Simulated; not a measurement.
**Cd3Hg (P-6m2): check of PAW against all-electron LAPW from a Python script**

How well does PAW follow the all-electron answer for Cd3Hg (P-6m2)? Aim: a check of PAW against all-electron LAPW, for Cd3Hg (P-6m2), run from a script.

Program: the Python package of the program. The levels of theory stand in the script. These are calculated values, not measurements.

**1. The structure**

It takes space group P-6m2 (No. 187, hexagonal). Conventional cell: a = 3.066 Å, b = 3.066 Å, c = 11.016 Å, α = 90.00°, β = 90.00°, γ = 120.00°. Cd (site symmetry -6m2) has 12 Cd at 3.07 to 3.23 Å as nearest neighbours. Around Cd (site symmetry 3m) lie 9 Cd at 3.07 to 3.23 Å and 3 Hg at 3.32 Å. Around Hg (site symmetry -6m2) lie 6 Hg at 3.07 Å and 6 Cd at 3.32 Å.

No structure file is read: the coordinates are typed or built in the script.

**2. The script**

The input, paw_lapw_cd3hg.py:

```python
# -*- coding: utf-8 -*-
'''PAW against all-electron LAPW for Cd3Hg.'''

import dft as az
import numpy as np


def count_gap(report):
    # lowest empty less highest filled band, counting bands; zero where they overlap
    return max(report.get('gap_by_band_count_ev') or 0.0, 0.0)


def main():
    lattice = az.Lattice.of(
        [3.066294, 0.0, 0.0],
        [-1.533147, 2.655489, 0.0],
        [0.0, 0.0, 11.015888],
    )
    sites = [
        ('Cd', [0.0, 0.0, 0.0]),
        ('Cd', [1 / 3, 2 / 3, 0.754788]),
        ('Cd', [1 / 3, 2 / 3, 0.245212]),
        ('Hg', [0.0, 0.0, 0.5]),
    ]
    structure = az.Crystal(lattice=lattice)
    for symbol, position in sites:
        structure = structure.atom(symbol, position)

    setup = (
        structure.calculation()
        .functional('lda')
        .occupations('fermi_dirac', width=0.01)
        .mixing('broyden')
        .kpoints(5, 5, 2, shift=0.5)
        .scf(algorithm='density_mixing')
        .stress()
        .forces()
        .band_table()
    )
    variants = {
        'PAW': setup.pseudopotentials('paw'),
        'LAPW': setup.pseudopotentials('all_electron', lapw=True),
    }
    # totals differ by the cores that each treatment holds, so compare what does not depend on them
    rows = []
    for label, variant in variants.items():
        report = variant.run(threads=1).report
        levels = np.array(report['eigenvalues_ev'][0]) - report['fermi_energy_ev']
        print(label, 'levels at the first k-point near E_F:', np.round(levels[np.abs(levels) < 5], 3))
        rows.append((label, report['n_electrons'], np.trace(report['stress_gpa']) / 3, float(np.abs(report['forces_ev_ang']).max()), count_gap(report)))
    print('     treatment  electrons in bands           P GPa  max force component eV/A  gap by band count eV')
    for row in rows:
        print(f'{str(row[0]):>14s}  {row[1]:18.1f}  {row[2]:14.3f}  {row[3]:24.4f}  {row[4]:20.3f}')


if __name__ == '__main__':
    main()
```

**3. The calls as engine input**

The engine receives this input (first run):

```yaml
crystal:
  lattice:
    - [3.066294, 0.0, 0.0]
    - [-1.533147, 2.655489, 0.0]
    - [0.0, 0.0, 11.015888]
  atoms:
    - { symbol: Cd, position: [0.0, 0.0, 0.0] }
    - { symbol: Cd, position: [0.3333333333333333, 0.6666666666666666, 0.754788] }
    - { symbol: Cd, position: [0.3333333333333333, 0.6666666666666666, 0.245212] }
    - { symbol: Hg, position: [0.0, 0.0, 0.5] }
kpoints:
  mp_grid:
    grid: [5, 5, 2]
    shift: [0.5, 0.5, 0.5]
hamiltonian:
  xc: lda
  pseudopotentials:
    kind: paw
scf:
  algorithm: density_mixing
  mixing:
    algorithm: broyden
  occupations:
    method: fermi_dirac
    width: 0.01
output:
  forces: true
  stress: true
  eigenvalues: true
```

**4. Running it**

Command:

```bash
$ python paw_lapw_cd3hg.py
```

Standard output:

```text
DeckWarning: basis.ecutwfc = 420 eV, auto-derived from the records' recommended cutoffs: set by Cd (normal level)
DeckWarning: crystal.symmetry: narrowed to the stabiliser of the k-point mesh — unitary ops 12 → 4; excluded 8 operations that carry a point of the 5×5×2 mesh (shift [0.5, 0.5, 0.5]) off the mesh (the run samples exactly the mesh kpoints.mp_grid names, as [...]
PAW levels at the first k-point near E_F: [-3.373 -0.409  3.069]
LAPW levels at the first k-point near E_F: [-3.373 -0.409  3.069]
     treatment  electrons in bands           P GPa  max force component eV/A  gap by band count eV
           PAW                80.0          -4.805                    0.0154                 0.000
          LAPW               104.0          -4.806                    0.0152                 0.000
```

(Warnings from the package without file and line, shortened.)

It took 48 s on 1 thread of Arm Neoverse V1, shared host; peak memory 0.55 GiB.

**5. Inputs of later runs**

The engine's inputs for the other runs:

Run 2, against run 1:

```diff
@@ -18 +18,2 @@
-    kind: paw
+    kind: all_electron
+    lapw: {}
```

**6. Run by run**

The 2 runs, in the order started:

```
run    potentials  energy (eV/atom)  pressure (GPa)  SCF cycles  CPU time (s)
  1           paw        -9468.9782           -4.81           7           3.7
  2  all_electron      -247458.9754           -4.81          12            43
```

Energies are free energies F = E - TS of the smeared occupations. Totals under unlike functionals or potentials can't be compared directly.

**7. Results**

```
              quantity     value
         runs compared         2
difference in pressure  0.00 GPa
```

In words: PAW gives -4.805 GPa and LAPW -4.806 GPa, 0.001 GPa apart. They took 3.7 and 43.4 s of processor time. Reading the output:
- The computed bands are complete only to about 4.7 eV above the Fermi level.
- The mesh is modest for a metal, so energies can be off by several to tens of meV an atom and pressures by half a GPa or more; differences at equal mesh fare better.
- This cell is a computed structure, which may not be the phase found in nature.
- Pressure is positive in compression; the treatments may keep other shells as core, so totals and counts of electrons can differ. Spin-orbit coupling is left out, though heavy elements are present.
